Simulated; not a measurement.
# AlRu: stress in a strained cell

Aim: deform AlRu (equal xx and yy strain of -2 %) and compute stress, forces and field gradients with LAPW, PAW and all-electron datasets made for the crystal.

Program: an electronic-structure code. Level of theory: DFT PBEsol, scalar-relativistic. These are calculated values, not measurements.

## Step 1: The starting structure

The structure is cubic, space group Pm-3m (No. 221). Conventional cell: a = 2.992 Å, b = 2.992 Å, c = 2.992 Å, α = 90.00°, β = 90.00°, γ = 90.00°. Around Al (site symmetry m-3m) lie 8 Ru at 2.59 Å. Around Ru (site symmetry m-3m) lie 8 Al at 2.59 Å.

As a file:

```xyz
2
Lattice="2.9916 0.0000 0.0000 0.0000 2.9916 0.0000 0.0000 0.0000 2.9916" Properties=species:S:1:pos:R:3 pbc="T T T"
Al    0.0000    0.0000    0.0000
Ru    1.4958    1.4958    1.4958
```

Atoms are numbered in the order of the input: Al1, Ru2.

## Step 2: The deformed structure

Space group Pm-3m before, P4/mmm after.

## Step 3: LAPW, all electrons

input.yaml

```yaml
crystal:
  lattice:
    - [2.931768, 0.0, 0.0]
    - [0.0, 2.931768, 0.0]
    - [0.0, 0.0, 2.9916]
  atoms:
    - { symbol: Al, position: [0.0, 0.0, 0.0] }
    - { symbol: Ru, position: [0.5, 0.5, 0.5] }
kpoints:
  mp_grid: { grid: [12, 12, 12] }
  band_path:
    path:
      - [0.0, 0.0, 0.0]
      - [0.0, 0.5, 0.0]
      - [0.5, 0.5, 0.0]
      - [0.0, 0.0, 0.0]
      - [0.0, 0.0, 0.5]
      - [0.0, 0.5, 0.5]
      - [0.5, 0.5, 0.5]
      - [0.0, 0.0, 0.5]
      - [0.0, 0.5, 0.0]
    npoints: 5
scf:
  occupations: { method: fermi_dirac, width: 0.05 }
hamiltonian:
  xc: pbesol
  pseudopotentials: { kind: all_electron, lapw: { basis_error: 0.001 } }
output:
  forces: true
  stress: true
  eigenvalues: true
```

Command:

```
> dft run input.yaml --threads 1 --pin off --max-ram 3072MiB --backend cpu --events-out ev --progress --plain --runs-dir out
```

Output, cut to the lines that bear on the results:

```text
LAPW: plane waves up to 8.081 Å⁻¹, error target 1.0e-3 eV per atom; small_component_spin mean_spin; Al in spheres of 1.155 Å, 11 of its electrons in bands, Dirac shells []; Ru in spheres of 1.401 Å, 26 of its electrons in bands, Dirac shells []
[...]
Pseudopotentials: kind: all_electron
Pseudopotential: Al, LAPW, valence charge 11, Koelling and Harmon's equation, gaussian nucleus
Pseudopotential: Ru, LAPW, valence charge 26, Koelling and Harmon's equation, gaussian nucleus
Functional definition: PBEsol
[...]
Crystal: 2 atoms, lattice volume = 25.714 Å³
Basis set: ecut = 248.78435085666223 eV, 251 PW (Γ), exchange–correlation at level 2
Bands: 23, of which v1, the nominal top of the filled ones, is band 19 counted from 1 (18 counted from 0)
Symmetry: 16 space group operations
Space group: P4/mmm (ITA 123), of the structure as read, at distance tolerance 3.0e-5 Å
k-points: 196 of 1728
[...]
SCF iter   1: F=—  HF=-129829.533753 eV  |F-HF|=—  |Δ(HF+E_count)|=         —  Δρ=3.79e-2  dr2=3.00e-1  ethr=8.06e-4  ⟨swp⟩=2.6  Hψ=29904  notcnv=0
[...]
the basis was enlarged: its passes take 676.4 KiB over the memory plan, 1 of 1 planned eigensolver slots
[...]
SCF iter   6: F=-129828.848655 eV  HF=-129828.848655 eV  |F-HF|=1.78e-8  |Δ(HF+E_count)|=   1.02e-6  Δρ=1.46e-5  dr2=2.32e-8  ethr=6.30e-9  ⟨swp⟩=2.4  Hψ=12814  notcnv=0
[...]
NSCF: frozen V_eff on 41 k-points
SCF converged after 6 iterations
Free energy (F): -129828.848655 eV
[...]
E sigma→0 (E₀):  -129828.843055 eV
Entropy (-TS):   -0.011200 eV (-5.600 meV/atom)
Fermi energy:    19.175084 eV
[...]
--- Forces (eV/Å), atoms counted from 1 ---
  atom   1  Al     0.00000000     0.00000000     0.00000000
  atom   2  Ru    -0.00000000    -0.00000000    -0.00000000
[...]
--- Stress (GPa, compression-positive) ---
        6.988869      -0.000000      -0.000000
       -0.000000       6.988869      -0.000000
       -0.000000      -0.000000       2.970502
  P = ⅓ Tr σ = 5.6494 GPa (56.494 kbar)
--- Band table (eV; the first three rows and the last of 196) ---
  k-point 0: bands = ["-249.3595", "-249.3581", "-249.3234", "-249.3196", "-249.3196", "-82.3914", "-52.5577", "-44.0671", "-44.0671", "-44.0667", "-22.5457", "-22.5142", "-22.5142", "9.2595", "15.3519", "15.3681", "19.3353", "19.3353", "19.4723", "25.0149", "25.6423", "25.6423", "30.3705"]
[...]
```

It took 15 s on 1 thread of Intel Xeon 6975P-C (Granite Rapids), shared host; peak memory 0.61 GiB.

Read from it: pressure 5.65 GPa; no gap.

## Step 4: PAW on the default files

input.yaml

```yaml
crystal:
  lattice:
    - [2.931768, 0.0, 0.0]
    - [0.0, 2.931768, 0.0]
    - [0.0, 0.0, 2.9916]
  atoms:
    - { symbol: Al, position: [0.0, 0.0, 0.0] }
    - { symbol: Ru, position: [0.5, 0.5, 0.5] }
kpoints:
  mp_grid: { grid: [12, 12, 12] }
scf:
  occupations: { method: fermi_dirac, width: 0.05 }
hamiltonian:
  xc: pbesol
  pseudopotentials: { kind: paw }
output:
  forces: true
  stress: true
  eigenvalues: true
  efg: { contact_densities: true }
  write_density: true
  write_potential: true
  elf: true
  volumetric_format: npy
```

Command:

```
> dft run input.yaml --threads 1 --pin off --max-ram 3072MiB --backend cpu --events-out ev --progress --plain --runs-dir out
```

Output, cut to the lines that bear on the results:

```text
Ru: output.efg is read without spin–orbit coupling, which moves field gradients at and beside such atoms by some per cent and up to a factor of two; PAW files take it under magnetization.noncollinear and magnetization.spin_orbit
[...]
Pseudopotentials: kind: paw
Pseudopotential: Al, paw, valence charge 3, recommended cutoff 420 eV (normal)
Pseudopotential: Ru, paw, valence charge 16, recommended cutoff 420 eV (normal)
[... 1 set-up line as earlier in the session ...]
[...]
Crystal: 2 atoms, lattice volume = 25.714 Å³
Basis set: ecut = 420 eV, 485 PW (Γ), exchange–correlation on 40×40×40 points (8 copies of the dense FFT grid, shifted against one another)
Bands: 14, of which v1, the nominal top of the filled ones, is band 10 counted from 1 (9 counted from 0)
[... 2 set-up lines as earlier in the session ...]
k-points: 196 of 1728
[...]
--- Forces (eV/Å), atoms counted from 1 ---
  atom   1  Al    -0.00000000     0.00000000     0.00000000
  atom   2  Ru     0.00000000    -0.00000000    -0.00000000
[...]
--- Stress (GPa, compression-positive) ---
        7.064403      -0.000000      -0.000000
       -0.000000       7.064403      -0.000000
       -0.000000      -0.000000       3.045995
  P = ⅓ Tr σ = 5.7249 GPa (57.249 kbar)
--- PAW observables at the nuclei: V_zz in 10²¹ V/m², potentials from the cell's mean, atoms counted from 1 ---
  atom   1  Al V_zz =    -0.006245   η = 0.0000   by run symmetry: allowed
            electrostatic potential = -1240.650824 V   contact ρ = 10041.860797 e/Å³
  atom   2  Ru V_zz =    +1.269337   η = 0.0000   by run symmetry: allowed
            electrostatic potential = -6800.064156 V   contact ρ = 718361.248090 e/Å³
--- Band table (eV; the first three rows and the last of 196) ---
  k-point 0: bands = ["-54.9501", "-24.9381", "-24.9066", "-24.9066", "6.8821", "12.9663", "12.9825", "16.9487", "16.9487", "17.0856", "22.6392", "23.2664", "23.2664", "27.9344"]
[...]
```

Wall time 3.2 s (1 thread of Intel Xeon 6975P-C (Granite Rapids), shared host); peak memory 0.44 GiB.

Result: pressure 5.72 GPa; no gap; Vzz Al1 -0.01 (η = 0.00), Ru2 1.27 (η = 0.00) (10²¹ V/m²).

Density in a lattice plane of the grid's cell (edges 2.93 and 2.99 Å, at 0.000 of the third edge), which holds Al.

Ten even steps from ' ' (0.06 e/Å³) to '@' (0.31 e/Å³):
```
        ::--++**####**********####**++--::      
      ..--==****######******######****==--..    
....::--==++**######################**++==--::..
::----==**####%%%%##############%%%%####**==----
++++++**####%%%%%%%%%%%%%%%%%%%%%%%%%%####**++++
******####%%%%%%%%%%%%%%%%%%%%%%%%%%%%%%####****
****######%%%%%%%%%%@@@@@@@@@@%%%%%%%%%%######**
******######%%%%%%@@@@@@@@@@@@@@%%%%%%######****
********####%%%%@@@@@@@@@@@@@@@@@@%%%%####******
********######%%@@@@@@@@@@@@@@@@@@%%######******
********####%%%%@@@@@@@@@@@@@@@@@@%%%%####******
******######%%%%%%@@@@@@@@@@@@@@%%%%%%######****
****######%%%%%%%%%%@@@@@@@@@@%%%%%%%%%%######**
******####%%%%%%%%%%%%%%%%%%%%%%%%%%%%%%####****
++++++**####%%%%%%%%%%%%%%%%%%%%%%%%%%####**++++
::----==**####%%%%##############%%%%####**==----
....::--==++**######################**++==--::..
      ..--==****######******######****==--..    
        ::--++**####**********####**++--::      
        ..--==**********************==--..      
```
Columns run along the first of these edges and rows up along the second, over one cell in 24 and 20 even steps from the bottom left corner. Atoms in the plane (fractional): Al at (0.00, 0.00).

ELF in the same plane.

Ten even steps from ' ' (0.02) to '@' (0.49):
```
....      ..==**%%%%%%%%%%%%%%%%%%**==..      ..
        ..--**##@@@@@@%%%%%%@@@@@@##**--..      
      ..--++##@@@@@@@@%%%%%%@@@@@@@@##++--..    
....::--**%%@@@@@@@@%%%%%%%%%%@@@@@@@@%%**--::..
====++##%%@@@@@@@@@@%%%%%%%%%%@@@@@@@@@@%%##++==
**####%%@@@@@@@@@@%%%%######%%%%@@@@@@@@@@%%####
%%%%%%@@@@@@@@@@%%%%##########%%%%@@@@@@@@@@%%%%
%%%%%%%%%%%%%%%%%%##############%%%%%%%%%%%%%%%%
%%%%%%%%%%%%%%######################%%%%%%%%%%%%
%%%%%%%%%%%%##########################%%%%%%%%%%
%%%%%%%%%%%%%%######################%%%%%%%%%%%%
%%%%%%%%%%%%%%%%%%##############%%%%%%%%%%%%%%%%
%%%%%%@@@@@@@@@@%%%%##########%%%%@@@@@@@@@@%%%%
**####%%@@@@@@@@@@%%%%######%%%%@@@@@@@@@@%%####
====++##%%@@@@@@@@@@%%%%%%%%%%@@@@@@@@@@%%##++==
....::--**%%@@@@@@@@%%%%%%%%%%@@@@@@@@%%**--::..
      ..--++##@@@@@@@@%%%%%%@@@@@@@@##++--..    
        ..--**##@@@@@@%%%%%%@@@@@@##**--..      
....      ..==**%%%%%%%%%%%%%%%%%%**==..      ..
::....    ..--**%%%%%%%%%%%%%%%%%%**--..    ....
```
Columns run along the first of these edges and rows up along the second, over one cell in 24 and 20 even steps from the bottom left corner. Atoms in the plane (fractional): Al at (0.00, 0.00).

Both are smooth fields of the valence electrons: close to the nuclei they are not physical.

The highest ELF values outside the cores: 0.50 beside Al, off the lines to its neighbours, 1.1 Å from Al; 0.50 on the Al–Ru line, 1.0 Å from Al.

## Step 5: All-electron PAW on datasets made for the crystal

Changes to input.yaml since step 4:

```diff
@@ -14,3 +14,3 @@
   xc: pbesol
-  pseudopotentials: { kind: paw }
+  pseudopotentials: { kind: all_electron, datasets: crystal }
 output:
@@ -20,5 +20 @@
   efg: { contact_densities: true }
-  write_density: true
-  write_potential: true
-  elf: true
-  volumetric_format: npy
```

Command:

```
> dft run input.yaml --threads 1 --pin off --max-ram 3072MiB --backend cpu --events-out ev --progress --plain --runs-dir out
```

Output, cut to the lines that bear on the results:

```text
[...]
band count auto-derived: 11 (N_el = 11.0; filled up to band 6; 10 by the electrons, moments and atoms)
Ru: output.efg is read without spin–orbit coupling, which moves field gradients at and beside such atoms by some per cent and up to a factor of two; PAW files take it under magnetization.noncollinear and magnetization.spin_orbit
[...]
[... 1 set-up line as earlier in the session ...]
Pseudopotential: Al, paw, valence charge 11, recommended cutoff 280 eV (normal), Koelling and Harmon's equation, gaussian nucleus
Pseudopotential: Ru, paw, valence charge 16, recommended cutoff 280 eV (normal), Koelling and Harmon's equation, gaussian nucleus
[... 1 set-up line as earlier in the session ...]
[...]
Crystal: 2 atoms, lattice volume = 25.714 Å³
Basis set: ecut = 280 eV, 257 PW (Γ), exchange–correlation on 36×36×36 points (8 copies of the dense FFT grid, shifted against one another)
[...]
--- Forces (eV/Å), atoms counted from 1 ---
  atom   1  Al    -0.00000000     0.00000000     0.00000000
  atom   2  Ru     0.00000000    -0.00000000    -0.00000000
[...]
--- Stress (GPa, compression-positive) ---
        6.990304      -0.000000      -0.000000
       -0.000000       6.990304      -0.000000
       -0.000000      -0.000000       2.971668
  P = ⅓ Tr σ = 5.6508 GPa (56.508 kbar)
  It holds what live shells' own plane waves past their cutoff add
--- PAW observables at the nuclei: V_zz in 10²¹ V/m², potentials from the cell's mean, atoms counted from 1 ---
  atom   1  Al V_zz =    -0.006825   η = 0.0000   by run symmetry: allowed
            electrostatic potential = -1239.034554 V   contact ρ = 10047.927295 e/Å³
  atom   2  Ru V_zz =    +1.335535   η = 0.0000   by run symmetry: allowed
            electrostatic potential = -6798.330399 V   contact ρ = 718389.752183 e/Å³
--- Band table (eV; the first three rows and the last of 196) ---
  k-point 0: bands = ["9.2595", "15.3519", "15.3681", "19.3353", "19.3353", "19.4723", "25.0149", "25.6423", "25.6423"]
[...]
```

Run time: 8.7 s. Hardware: 1 thread of Intel Xeon 6975P-C (Granite Rapids), shared host; peak memory 0.55 GiB.

In short: pressure 5.65 GPa; no gap; Vzz Al1 -0.01 (η = 0.00), Ru2 1.34 (η = 0.00) (10²¹ V/m²).

## Step 6: Side by side

Stress (GPa, compression positive):

```tsv
method	xx	yy	zz	yz	xz	xy
LAPW	6.99	6.99	2.97	0.00	0.00	0.00
PAW	7.06	7.06	3.05	0.00	0.00	0.00
crystal datasets	6.99	6.99	2.97	0.00	0.00	0.00
```

| method | pressure (GPa) | Vzz Al1 (10²¹ V/m²) | Vzz Ru2 (10²¹ V/m²) | SCF cycles, all passes |
| --- | --- | --- | --- | --- |
| LAPW | 5.65 | – | – | 6 |
| PAW | 5.72 | -0.01 | 1.27 | 6 |
| crystal datasets | 5.65 | -0.01 | 1.34 | 9 |

## Step 7: Results

```
                                 quantity                                           value
                                 pressure  LAPW 5.65, PAW 5.72, crystal datasets 5.65 GPa
largest shear or deviatoric stress (LAPW)                                        2.68 GPa
```

What this shows: The largest part of the stress beyond the pressure is 2.68 GPa in size, in the zz component; the atoms are carried along and not relaxed. No run of the undeformed cell stands beside it, so the pressure holds what the given cell had before the change. PAW: stress within 0.08 GPa of LAPW. Crystal datasets: stress within 0.01 GPa of LAPW.
